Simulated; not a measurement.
# Li2Pd: under pressure, part 3 of 4

Aim: for Li2Pd, put it under pressure.

DFT LDA, scalar-relativistic, plane waves, PAW.

**5. The cell under 15 GPa**

At a set pressure the run lowers the enthalpy E + PV, so the energy alone may rise along the way.

Contents of input.yaml:

```yaml
crystal:
  lattice:
    - [3.9986044404, 0.0, 0.0]
    - [-1.9993022202, 3.4628930251, 0.0]
    - [0.0, 0.0, 2.5985449681]
  atoms:
    - { symbol: Li, position: [0.3333333333, 0.6666666667, 0.5] }
    - { symbol: Li, position: [0.6666666667, 0.3333333333, 0.5] }
    - { symbol: Pd, position: [0.0, 0.0, 0.0] }
basis:
  ecutwfc: 420
kpoints:
  mp_grid: { grid: [12, 12, 16] }
hamiltonian:
  xc: lda
scf:
  occupations: { method: fermi_dirac, width: 0.15 }
output:
  forces: true
  stress: true
  eigenvalues: true
  write_density: true
  write_potential: true
  elf: true
  volumetric_format: npy
relax:
  adjacent_minimum: "off"
  f_tol: 0.001
  max_steps: 60
  cell: { stress_tol: 0.02, p_target: 15.0 }
```

Launch:

```
$ dft run input.yaml --threads 1 --pin off --max-ram 3072MiB --backend cpu --events-out ev --progress --plain --runs-dir out
```

Log:

```text
Warning: RAYON_NUM_THREADS=1 ignored (pool sized by the plan → 1); use --threads N
Engine: dft, aarch64-unknown-linux-gnu
Pseudopotentials: kind: paw
Pseudopotential: Li, paw, valence charge 3, recommended cutoff 420 eV (normal), Li.paw
Pseudopotential: Pd, paw, valence charge 18, recommended cutoff 420 eV (normal), Pd.paw
Functional definition: SPW92
  exchange = slater_x
  correlation = pw_c
Crystal: 3 atoms, lattice volume = 35.981 Å³
Basis set: ecut = 420 eV, 705 PW (Γ)
Bands: 16, of which v1, the nominal top of the filled ones, is band 12 counted from 1 (11 counted from 0)
Symmetry: 24 space group operations
Space group: P6/mmm (ITA 191), of the structure as read, at distance tolerance 3.3e-5 Å
k-points: 171 of 2304
Non-local potential: Li, projectors of the file, l = 0: 3, l = 1: 2, l = 2: 1
Non-local potential: Pd, projectors of the file, l = 0: 2, l = 1: 2, l = 2: 2, l = 3: 1
PAW form: soft (Blöchl's): semilocal exchange-correlation on the pseudo side does not see the compensation charge
PAW frozen core: Pd, regenerated for the run's functional, and the local potential with it (the file was generated under x = pbe(κ = 0.804, μ = 0.2195149727645171), c = pbe(β = 0.06672455060314922))
PAW one-centre angular grid: Li, 110 points (default); XC on 64 Gauss nodes
PAW one-centre angular grid: Pd, 590 points (default); XC on 64 Gauss nodes
Initial density: superposition of atomic densities (neutral atoms: chi_scale 0, normalization atom), corrected by the library's trained network
Initial wavefunctions: pseudopotential atomic-orbital guess
Functional: x = slater, c = lda
SCF iter   1: F=—  HF=-7248.983311 eV  |F-HF|=—  |Δ(HF+E_count)|=         —  Δρ=9.78e-3  dr2=2.21e-2  ethr=1.77e-3  ⟨swp⟩=4.8  Hψ=12234  notcnv=0
preconditioner: auto → none  [metal: Δε(μ)=0.037 eV  Ē_g=8.217 eV  σ=0.150 eV  W_gap=0.06  n_scr=8 (ndim 8)  ℏωp=21.4 eV  f_vac=0.000  D(μ)=0.63/eV (n_scr^D=0)  sad-step TF]
SCF iter   2: F=—  HF=-7248.971588 eV  |F-HF|=—  |Δ(HF+E_count)|=   1.17e-2  Δρ=4.77e-3  dr2=5.88e-3  ethr=9.19e-5  ⟨swp⟩=2.0  Hψ=4466  notcnv=0
SCF iter   3: F=—  HF=-7248.968782 eV  |F-HF|=—  |Δ(HF+E_count)|=   2.81e-3  Δρ=3.87e-4  dr2=3.23e-5  ethr=2.45e-5  ⟨swp⟩=2.3  Hψ=3902  notcnv=0
SCF iter   4: F=—  HF=-7248.968777 eV  |F-HF|=—  |Δ(HF+E_count)|=   4.51e-6  Δρ=3.99e-5  dr2=3.06e-7  ethr=1.34e-7  ⟨swp⟩=2.5  Hψ=4696  notcnv=0
iter 5 did not close the SCF: its close was put off for the readings that it lacked (scf_convergence_deferred on its scf_iter line)
SCF iter   5: F=-7248.968777 eV  HF=-7248.968777 eV  |F-HF|=3.68e-9  |Δ(HF+E_count)|=   4.71e-8  Δρ=5.73e-6  dr2=5.32e-9  ethr=1.28e-9  ⟨swp⟩=2.3  Hψ=4740  notcnv=0
SCF iter   6: F=-7248.968777 eV  HF=-7248.968777 eV  |F-HF|=4.42e-10  |Δ(HF+E_count)|=   4.49e-9  Δρ=1.24e-6  dr2=5.08e-10  ethr=2.22e-11  ⟨swp⟩=4.2  Hψ=13422  notcnv=0
SCF 1 converged in 6 iterations: F = -7248.968777 eV  dr2 = 5.08e-10
relax step   1: F+E_penalty+E_count = -7248.96877709 eV  Δ(F+E_penalty+E_count) = +0.000e0 eV  max|allowed force component| = 1.311e-17 eV/Å  Δτ_max = 0.0000 Å  P = +5.006 GPa  Ω = 35.981 Å³  (6 SCF iters, dr2 threshold 1.00e-7 eV, accepted)
Crystal: 3 atoms, lattice volume = 32.121 Å³
Basis set: ecut = 420 eV, 621 PW (Γ)
Initial density: handed on by an earlier stage of this run
Initial wavefunctions: those handed on with the density
iter 1 solved again at ethr=1.33e-3 eV; its pass at ethr=3.10e-3 eV (dr2=3.20e-1 eV) is discarded
SCF iter   1: F=—  HF=-7248.782445 eV  |F-HF|=—  |Δ(HF+E_count)|=         —  Δρ=2.38e-2  dr2=3.21e-1  ethr=1.33e-3  ⟨swp⟩=1.0  Hψ=16002  notcnv=0
preconditioner: auto → none  [metal: Δε(μ)=0.025 eV  Ē_g=8.743 eV  σ=0.150 eV  W_gap=0.04  n_scr=8 (ndim 8)  ℏωp=22.7 eV  f_vac=0.000  D(μ)=0.62/eV (n_scr^D=0)]
SCF iter   2: F=—  HF=-7248.722687 eV  |F-HF|=—  |Δ(HF+E_count)|=   5.98e-2  Δρ=7.53e-3  dr2=3.09e-2  ethr=1.33e-3  ⟨swp⟩=2.0  Hψ=3330  notcnv=0
SCF iter   3: F=—  HF=-7248.715239 eV  |F-HF|=—  |Δ(HF+E_count)|=   7.45e-3  Δρ=1.34e-3  dr2=9.36e-4  ethr=1.29e-4  ⟨swp⟩=1.5  Hψ=3530  notcnv=0
SCF iter   4: F=—  HF=-7248.715067 eV  |F-HF|=—  |Δ(HF+E_count)|=   1.72e-4  Δρ=1.54e-4  dr2=3.77e-6  ethr=3.90e-6  ⟨swp⟩=1.9  Hψ=3516  notcnv=0
SCF iter   5: F=—  HF=-7248.715067 eV  |F-HF|=—  |Δ(HF+E_count)|=   3.23e-7  Δρ=2.22e-5  dr2=3.69e-8  ethr=1.57e-8  ⟨swp⟩=2.3  Hψ=4645  notcnv=0
SCF iter   6: F=-7248.715067 eV  HF=-7248.715067 eV  |F-HF|=4.34e-10  |Δ(HF+E_count)|=   3.08e-8  Δρ=1.91e-6  dr2=4.64e-10  ethr=1.54e-10  ⟨swp⟩=4.8  Hψ=14663  notcnv=0
SCF 2 converged in 6 iterations: F = -7248.715067 eV  dr2 = 4.64e-10
relax step   2: F+E_penalty+E_count = -7248.71506692 eV  Δ(F+E_penalty+E_count) = +2.537e-1 eV  max|allowed force component| = 4.163e-17 eV/Å  Δτ_max = 0.0000 Å  P = +17.319 GPa  Ω = 32.121 Å³  energy of the carried Pulay correction = +4.081e-4 eV  (6 SCF iters, dr2 threshold 3.00e-7 eV, accepted)
Crystal: 3 atoms, lattice volume = 32.581 Å³
Basis set: ecut = 420 eV, 633 PW (Γ)
iter 1 solved again at ethr=2.01e-5 eV; its pass at ethr=3.10e-3 eV (dr2=4.82e-3 eV) is discarded
SCF iter   1: F=—  HF=-7248.770659 eV  |F-HF|=—  |Δ(HF+E_count)|=         —  Δρ=3.21e-3  dr2=5.77e-3  ethr=2.01e-5  ⟨swp⟩=1.2  Hψ=15551  notcnv=0
preconditioner: auto → none  [metal: Δε(μ)=0.094 eV  Ē_g=8.925 eV  σ=0.150 eV  W_gap=0.15  n_scr=8 (ndim 8)  ℏωp=22.5 eV  f_vac=0.000  D(μ)=0.63/eV (n_scr^D=0)]
SCF iter   2: F=—  HF=-7248.769397 eV  |F-HF|=—  |Δ(HF+E_count)|=   1.26e-3  Δρ=1.01e-3  dr2=3.99e-4  ethr=2.01e-5  ⟨swp⟩=1.8  Hψ=3320  notcnv=0
SCF iter   3: F=—  HF=-7248.769278 eV  |F-HF|=—  |Δ(HF+E_count)|=   1.19e-4  Δρ=2.29e-4  dr2=1.76e-5  ethr=1.66e-6  ⟨swp⟩=2.1  Hψ=3452  notcnv=0
SCF iter   4: F=—  HF=-7248.769276 eV  |F-HF|=—  |Δ(HF+E_count)|=   1.99e-6  Δρ=4.51e-5  dr2=2.66e-7  ethr=7.35e-8  ⟨swp⟩=2.2  Hψ=3458  notcnv=0
iter 5 did not close the SCF: its close was put off for the readings that it lacked (scf_convergence_deferred on its scf_iter line)
SCF iter   5: F=-7248.769276 eV  HF=-7248.769276 eV  |F-HF|=5.62e-10  |Δ(HF+E_count)|=   2.94e-8  Δρ=4.68e-6  dr2=2.30e-9  ethr=1.11e-9  ⟨swp⟩=2.4  Hψ=4797  notcnv=0
SCF iter   6: F=-7248.769276 eV  HF=-7248.769276 eV  |F-HF|=2.73e-12  |Δ(HF+E_count)|=  7.89e-10  Δρ=3.66e-7  dr2=1.44e-11  ethr=9.60e-12  ⟨swp⟩=4.0  Hψ=13497  notcnv=0
SCF 3 converged in 6 iterations: F = -7248.769276 eV  dr2 = 1.44e-11
relax step   3: F+E_penalty+E_count = -7248.76927622 eV  Δ(F+E_penalty+E_count) = -5.421e-2 eV  max|allowed force component| = 3.932e-17 eV/Å  Δτ_max = 0.0000 Å  P = +14.761 GPa  Ω = 32.581 Å³  energy of the carried Pulay correction = +3.543e-4 eV  (6 SCF iters, dr2 threshold 3.00e-7 eV, accepted)
Crystal: 3 atoms, lattice volume = 32.439 Å³
iter 1 solved again at ethr=2.07e-6 eV; its pass at ethr=3.10e-3 eV (dr2=4.96e-4 eV) is discarded
SCF iter   1: F=—  HF=-7248.757192 eV  |F-HF|=—  |Δ(HF+E_count)|=         —  Δρ=1.01e-3  dr2=4.38e-4  ethr=2.07e-6  ⟨swp⟩=1.9  Hψ=15523  notcnv=0
preconditioner: auto → none  [metal: Δε(μ)=0.017 eV  Ē_g=8.908 eV  σ=0.150 eV  W_gap=0.03  n_scr=8 (ndim 8)  ℏωp=22.6 eV  f_vac=0.000  D(μ)=0.64/eV (n_scr^D=0)]
SCF iter   2: F=—  HF=-7248.757095 eV  |F-HF|=—  |Δ(HF+E_count)|=   9.63e-5  Δρ=3.53e-4  dr2=4.02e-5  ethr=1.82e-6  ⟨swp⟩=1.9  Hψ=3407  notcnv=0
SCF iter   3: F=—  HF=-7248.757082 eV  |F-HF|=—  |Δ(HF+E_count)|=   1.32e-5  Δρ=8.33e-5  dr2=2.82e-6  ethr=1.67e-7  ⟨swp⟩=2.0  Hψ=3576  notcnv=0
iter 4 did not close the SCF: its close was put off for the readings that it lacked (scf_convergence_deferred on its scf_iter line)
SCF iter   4: F=-7248.757082 eV  HF=-7248.757082 eV  |F-HF|=1.52e-9  |Δ(HF+E_count)|=   6.31e-7  Δρ=7.34e-6  dr2=6.13e-9  ethr=1.17e-8  ⟨swp⟩=2.3  Hψ=3508  notcnv=0
iter 5 did not close the SCF: its close was put off for the readings that it lacked (scf_convergence_deferred on its scf_iter line)
SCF iter   5: F=-7248.757082 eV  HF=-7248.757082 eV  |F-HF|=7.28e-12  |Δ(HF+E_count)|=   1.28e-9  Δρ=1.28e-6  dr2=1.20e-10  ethr=2.55e-11  ⟨swp⟩=2.3  Hψ=4778  notcnv=0
SCF iter   6: F=-7248.757082 eV  HF=-7248.757082 eV  |F-HF|=2.73e-12  |Δ(HF+E_count)|=  9.09e-12  Δρ=8.44e-8  dr2=8.54e-13  ethr=1.00e-12  ⟨swp⟩=3.2  Hψ=12504  notcnv=0
SCF 4 converged in 6 iterations: F = -7248.757082 eV  dr2 = 8.54e-13
relax step   4: F+E_penalty+E_count = -7248.75708154 eV  Δ(F+E_penalty+E_count) = +1.219e-2 eV  max|allowed force component| = 6.939e-18 eV/Å  Δτ_max = 0.0000 Å  P = +15.001 GPa  Ω = 32.439 Å³  energy of the carried Pulay correction = +3.687e-4 eV  (6 SCF iters, dr2 threshold 3.00e-7 eV, accepted)
Crystal: 3 atoms, lattice volume = 32.427 Å³
iter 1 solved again at ethr=4.38e-8 eV; its pass at ethr=3.10e-3 eV (dr2=1.05e-5 eV) is discarded
SCF iter   1: F=—  HF=-7248.755953 eV  |F-HF|=—  |Δ(HF+E_count)|=         —  Δρ=1.17e-4  dr2=4.33e-6  ethr=4.38e-8  ⟨swp⟩=2.0  Hψ=15105  notcnv=0
preconditioner: auto → none  [metal: Δε(μ)=0.020 eV  Ē_g=8.919 eV  σ=0.150 eV  W_gap=0.03  n_scr=8 (ndim 8)  ℏωp=22.6 eV  f_vac=0.000  D(μ)=0.64/eV (n_scr^D=0)]
SCF iter   2: F=—  HF=-7248.755952 eV  |F-HF|=—  |Δ(HF+E_count)|=   1.26e-6  Δρ=4.50e-5  dr2=4.49e-7  ethr=1.80e-8  ⟨swp⟩=2.5  Hψ=4126  notcnv=0
iter 3 did not close the SCF: its close was put off for the readings that it lacked (scf_convergence_deferred on its scf_iter line)
SCF iter   3: F=-7248.755951 eV  HF=-7248.755951 eV  |F-HF|=2.31e-8  |Δ(HF+E_count)|=   1.45e-7  Δρ=1.03e-5  dr2=3.09e-8  ethr=1.87e-9  ⟨swp⟩=2.1  Hψ=4419  notcnv=0
iter 4 did not close the SCF: its close was put off for the readings that it lacked (scf_convergence_deferred on its scf_iter line)
SCF iter   4: F=-7248.755951 eV  HF=-7248.755951 eV  |F-HF|=5.82e-11  |Δ(HF+E_count)|=   6.08e-9  Δρ=1.14e-6  dr2=1.78e-10  ethr=1.29e-10  ⟨swp⟩=2.3  Hψ=3508  notcnv=0
iter 5 did not close the SCF: its close was put off for the readings that it lacked (scf_convergence_deferred on its scf_iter line)
SCF iter   5: F=-7248.755951 eV  HF=-7248.755951 eV  |F-HF|=9.09e-13  |Δ(HF+E_count)|=  2.36e-11  Δρ=1.85e-7  dr2=3.69e-12  ethr=1.00e-12  ⟨swp⟩=2.1  Hψ=4403  notcnv=0
SCF iter   6: F=-7248.755951 eV  HF=-7248.755951 eV  |F-HF|=1.82e-12  |Δ(HF+E_count)|=    0.00e0  Δρ=1.02e-8  dr2=1.90e-14  ethr=1.00e-12  ⟨swp⟩=3.1  Hψ=10062  notcnv=0
SCF 5 converged in 6 iterations: F = -7248.755951 eV  dr2 = 1.90e-14
relax step   5: F+E_penalty+E_count = -7248.75595148 eV  Δ(F+E_penalty+E_count) = +1.130e-3 eV  max|allowed force component| = 1.079e-17 eV/Å  Δτ_max = 0.0000 Å  P = +15.000 GPa  Ω = 32.427 Å³  energy of the carried Pulay correction = +3.698e-4 eV  (6 SCF iters, accepted)
Initial wavefunctions: pseudopotential atomic-orbital guess (no wavefunctions were taken with the density)
iter 1 solved again at ethr=1.30e-8 eV; its pass at ethr=3.10e-3 eV (dr2=3.12e-6 eV) is discarded
SCF iter   1: F=—  HF=-7248.755499 eV  |F-HF|=—  |Δ(HF+E_count)|=         —  Δρ=8.39e-5  dr2=3.41e-7  ethr=1.30e-8  ⟨swp⟩=3.0  Hψ=19613  notcnv=0
SCF iter   2: F=—  HF=-7248.755499 eV  |F-HF|=—  |Δ(HF+E_count)|=   2.26e-7  Δρ=3.95e-5  dr2=8.43e-8  ethr=1.42e-9  ⟨swp⟩=2.0  Hψ=4539  notcnv=0
SCF iter   3: F=—  HF=-7248.755499 eV  |F-HF|=—  |Δ(HF+E_count)|=   4.21e-8  Δρ=6.73e-6  dr2=7.20e-9  ethr=3.51e-10  ⟨swp⟩=2.1  Hψ=4096  notcnv=0
SCF iter   4: F=—  HF=-7248.755499 eV  |F-HF|=—  |Δ(HF+E_count)|=  2.07e-10  Δρ=9.58e-7  dr2=9.11e-11  ethr=3.00e-11  ⟨swp⟩=2.6  Hψ=4580  notcnv=0
iter 5 did not close the SCF: its close was put off for the readings that it lacked (scf_convergence_deferred on its scf_iter line)
SCF iter   5: F=-7248.755499 eV  HF=-7248.755499 eV  |F-HF|=0.00e0  |Δ(HF+E_count)|=  5.28e-11  Δρ=3.31e-8  dr2=1.68e-13  ethr=1.00e-12  ⟨swp⟩=1.0  Hψ=2738  notcnv=0
SCF iter   6: F=-7248.755499 eV  HF=-7248.755499 eV  |F-HF|=1.82e-12  |Δ(HF+E_count)|=    0.00e0  Δρ=8.02e-9  dr2=1.28e-14  ethr=1.00e-12  ⟨swp⟩=3.1  Hψ=9602  notcnv=0
SCF 6 converged in 6 iterations: F = -7248.755499 eV  dr2 = 1.28e-14
relax step   6: F+E_penalty+E_count = -7248.75549912 eV  Δ(F+E_penalty+E_count) = +4.524e-4 eV  max|allowed force component| = 1.619e-17 eV/Å  Δτ_max = 0.0000 Å  P = +15.009 GPa  Ω = 32.427 Å³  stress off target by 1.72e-2 GPa  SCF on the basis re-selected at this cell (its energy is not comparable with the rows above)  (6 SCF iters)
basis re-selected at this cell: Δ(F+E_penalty+E_count) = +4.524e-4 eV, ΔP = +0.009 GPa vs the last step (what re-selecting the basis moved, of the pressure what is left beyond the Pulay correction that the steps carried, after the strain that the cell walked since its last selection, with what the two solves' SCF thresholds leave and, on support functions, any second-order correction that the steps lacked; it is no measure of the basis error at this ecutwfc). This SCF's stress stands 1.72e-2 GPa from its target on what of the cell is left free (relax.cell.stress_tol is 2.00e-2 GPa) and its largest allowed force component is 1.62e-17 eV/Å (relax.f_tol is 1.00e-3 eV/Å): within both
SCF converged after 6 iterations
Free energy (F): -7248.755499 eV
Harris-Foulkes:  -7248.755499 eV  (|F-HF|=1.82e-12)
Internal energy: -7248.706664 eV  (E = F + TS)
E sigma→0 (E₀):  -7248.731082 eV
Entropy (-TS):   -0.048835 eV (-16.278 meV/atom)
Fermi energy:    11.646055 eV
--- Per-component energies (eV) ---
  E_band       = -405.437825
  E_kinetic    = 567.930390
  E_local      = -2697.687750  (includes V_loc(G=0)·N_el)
  E_nonlocal   = 156.436252
  E_hartree    = 1084.160345
  E_xc         = -192.417068
  E_vxc        = -243.582151  (∫ρ·V_xc dr)
  E_paw        = -3660.835524  (= ΣΔE_a)
  E_vpaw       = -356.855506  (= ΣTr[D̂ρ^β])
  E_aug_tail   = 0.000244  (compensation charges beyond the density's cutoff)
  E_ewald      = -2506.974287
  E_core_change = 0.680734  (= ΣΔE_core)
  E_smearing   = -0.048835  (= −TS)
  E_closure    = 0.000000  (closes the sum)
  Σ components = -7248.755499   (vs F -7248.755499, Δ=0.00e0)
--- Forces (eV/Å), atoms counted from 1 ---
  atom   1  Li    -0.00000000    -0.00000000     0.00000000
  atom   2  Li     0.00000000     0.00000000    -0.00000000
  atom   3  Pd     0.00000000     0.00000000    -0.00000000
  max |Σ_I F_I| component: 1.16e-18 eV/Å
--- Stress (GPa, compression-positive) ---
       15.005235       0.000000      -0.000000
        0.000000      15.005235      -0.000000
       -0.000000      -0.000000      15.017206
  P = ⅓ Tr σ = 15.0092 GPa (150.092 kbar)
--- Band table (eV; the first three rows and the last of 171) ---
  k-point 0: bands = ["-72.6969", "-38.4791", "-38.4791", "-38.3007", "-33.0690", "-32.8042", "5.6723", "6.9219", "7.7779", "7.7779", "10.2855", "10.2855", "16.6533", "16.6533", "18.4370", "18.4370"]
  k-point 1: bands = ["-72.6951", "-38.4773", "-38.4773", "-38.3190", "-33.0667", "-32.8027", "5.7875", "6.9816", "7.8151", "7.8151", "10.1220", "10.1220", "16.8937", "16.8937", "18.4451", "18.4451"]
  k-point 2: bands = ["-72.6899", "-38.4720", "-38.4720", "-38.3709", "-33.0600", "-32.7984", "6.0923", "7.1908", "7.9230", "7.9230", "9.7039", "9.7039", "17.5449", "17.5449", "18.4676", "18.4676"]
  k-point 170: bands = ["-72.6484", "-38.7674", "-38.4347", "-38.4347", "-32.8889", "-32.8889", "7.0910", "7.0910", "8.7804", "8.7804", "10.3617", "12.8176", "13.9810", "13.9810", "18.0962", "19.9418"]
--- Relaxed structure (5 steps of the walk, 5 accepted, 1 SCFs on fresh bases) ---
  F+E_penalty+E_count = -7248.75549912 eV   max|allowed force component| = 1.619e-17 eV/Å   (the final SCF, on the basis selected at the relaxed cell)
  cell:  # Å, volume = 32.4268 Å³
    - [3.824325516407481, 6.609277932183575e-34, 0.0]
    - [-1.9121627582037406, 3.3119630495499206, -3.73972206837077e-18]
    - [0.0, -2.8062766861290857e-18, 2.5601422280712414]
  atoms:
    - { symbol: Li, position: [0.3333333333333333, 0.6666666666666666, 0.49999999999999994] }
    - { symbol: Li, position: [0.6666666666666665, 0.3333333333333333, 0.49999999999999994] }
    - { symbol: Pd, position: [5.1392263163876985e-34, 1.94656743841755e-34, 0.0] }
```

Run time: 34 s. Hardware: 1 thread of Arm Neoverse V1, shared host; peak memory 0.37 GiB.

Step by step:

| step | energy from step 1 (eV/cell) | largest force component (eV/Å) | pressure (GPa) | volume (Å³) |
| --- | --- | --- | --- | --- |
| 1 | 0.0000 | 0.0000 | 5.01 | 35.98 |
| 2 | 0.2537 | 0.0000 | 17.32 | 32.12 |
| 3 | 0.1995 | 0.0000 | 14.76 | 32.58 |
| 4 | 0.2117 | 0.0000 | 15.00 | 32.44 |
| 5 | 0.2128 | 0.0000 | 15.00 | 32.43 |
| 6 | 0.2133 | 0.0000 | 15.01 | 32.43 |

Step 1 is the start. Step 6 repeats the geometry before it on a plane-wave basis chosen anew for that cell, so its energy need not be comparable with the rows above.

«Before» is this run's own start.

|  | before | after | change |
| --- | --- | --- | --- |
| a (Å) | 3.999 | 3.824 | -4.4 % |
| b (Å) | 3.999 | 3.824 | -4.4 % |
| c (Å) | 2.599 | 2.560 | -1.5 % |
| volume (Å³/atom) | 11.99 | 10.81 | -9.9 % |
| shortest distance (Å) | 2.309 | 2.208 | -4.4 % |
| space group (0.01 Å) | P6/mmm | P6/mmm | same |

Forces and stress were held to the start's 24 operations: a distortion of lower symmetry was not tested.

Density in a lattice plane of the grid's cell (edges 3.82 and 3.82 Å, at 0.500 of the third edge), which holds Li.

Ten even steps from ' ' (0.09 e/Å³) to '@' (7.96 e/Å³):
```
                                                
                                                
                                                
                ........                        
              ::==++==::                        
            ::**@@%%++::                        
          ::++@@@@##==..                        
          ::++##**--..                          
          ..::::..                              
                                                
                                ..::::..        
                            ..--**##++::        
                          ..==##@@@@++::        
                          ::++%%@@**::          
                          ::==++==::            
                          ........              
                                                
                                                
                                                
                                                
```
Columns run along the first of these edges and rows up along the second, over one cell in 24 and 20 even steps from the bottom left corner. Atoms in the plane (fractional): Li at (0.33, 0.67), Li at (0.67, 0.33).

ELF in the same plane.

Ten even steps from ' ' (0.02) to '@' (0.98):
```
::::::::::------::..        ..::------::::::::::
::::::::----::..            ..::------::::::::::
::::------::..                ..::----::::::::::
--------::      ::====--      ..::------::::::::
------..    ..++%%@@%%**..    ..----------------
----..    ..**@@@@@@%%++    ..::----------------
--::    ..==@@@@@@@@##--    ..::----::::::::::--
::..    ::**@@@@@@##--      ........      ......
..      ..==****==::                            
            ..                      ..          
..                            ::==****==..      
::......      ........      --##@@@@@@**::    ..
----::::::::::----::..    --##@@@@@@@@==..    ::
------------------::..    ++%%@@@@@@**..    ..--
------------------..    ..**%%@@%%++..    ..----
--::::::::------::..      --====::      ::------
::::::::::::----::..                ..::------::
::::::::::::------::..            ..::----::::::
::::::::::::------::..        ..::------::::::::
::::::::::--------::....  ....::--------::::::::
```
Columns run along the first of these edges and rows up along the second, over one cell in 24 and 20 even steps from the bottom left corner. Atoms in the plane (fractional): Li at (0.33, 0.67), Li at (0.67, 0.33).

Both are smooth fields of the valence electrons: close to the nuclei they are not physical.

**6. Phonons at Γ at 15 GPa**

Contents of input.yaml:

```yaml
crystal:
  lattice:
    - [3.8243255164, 0.0, 0.0]
    - [-1.9121627582, 3.3119630495, 0.0]
    - [0.0, 0.0, 2.5601422281]
  atoms:
    - { symbol: Li, position: [0.3333333333, 0.6666666667, 0.5] }
    - { symbol: Li, position: [0.6666666667, 0.3333333333, 0.5] }
    - { symbol: Pd, position: [0.0, 0.0, 0.0] }
basis:
  ecutwfc: 420
kpoints:
  mp_grid: { grid: [12, 12, 16] }
hamiltonian:
  xc: lda
scf:
  occupations: { method: fermi_dirac, width: 0.15 }
output:
  eigenvalues: true
phonons:
  method: dfpt
  eigenvectors: true
```

Launch:

```
$ dft run input.yaml --threads 1 --pin off --max-ram 3072MiB --backend cpu --events-out ev --progress --plain --runs-dir out
```

Log, shortened:

```text
Warning: RAYON_NUM_THREADS=1 ignored (pool sized by the plan → 1); use --threads N
zone centre: on kpoints.mp_grid the ground state, and the responses unless they are solved on pairs of k-points, stand on 387 of the mesh's 2304 k-points, reduced under 4 symmetry operations, with k and −k counted as one. Each operation leaves every solved displacement unchanged or reverses it
[...]
[... 1 set-up line as earlier in the session ...]
[...]
  k mesh reduced under 4 symmetry operations, with k and −k counted as one. Each operation leaves every solved displacement unchanged or reverses it
  ASR residual: 4.717e-4 → 0.000e0 eV/Å²; symmetrization residual: 4.974e-7 eV/Å²
  ASR residual per site (eV/Å²): 1.20e-5 1.20e-5 4.72e-4
  Γ frequencies (cm⁻¹): -60.15 0.00 0.00 0.00 280.95 360.18 360.18 595.89 595.89
  non-analytic LO–TO correction: not included (Born effective charges unavailable; polar crystals: no LO–TO splitting at Γ)
```

Wall time 98 s (1 thread of Arm Neoverse V1, shared host); peak memory 0.83 GiB.

The optical modes at Γ, the three translations left out (i: imaginary):

```csv
cm⁻¹,meV,modes
60i,7.5i,1
281,34.8,1
360,44.7,2
596,73.9,2
```

(Continued in part 4 of 4.)
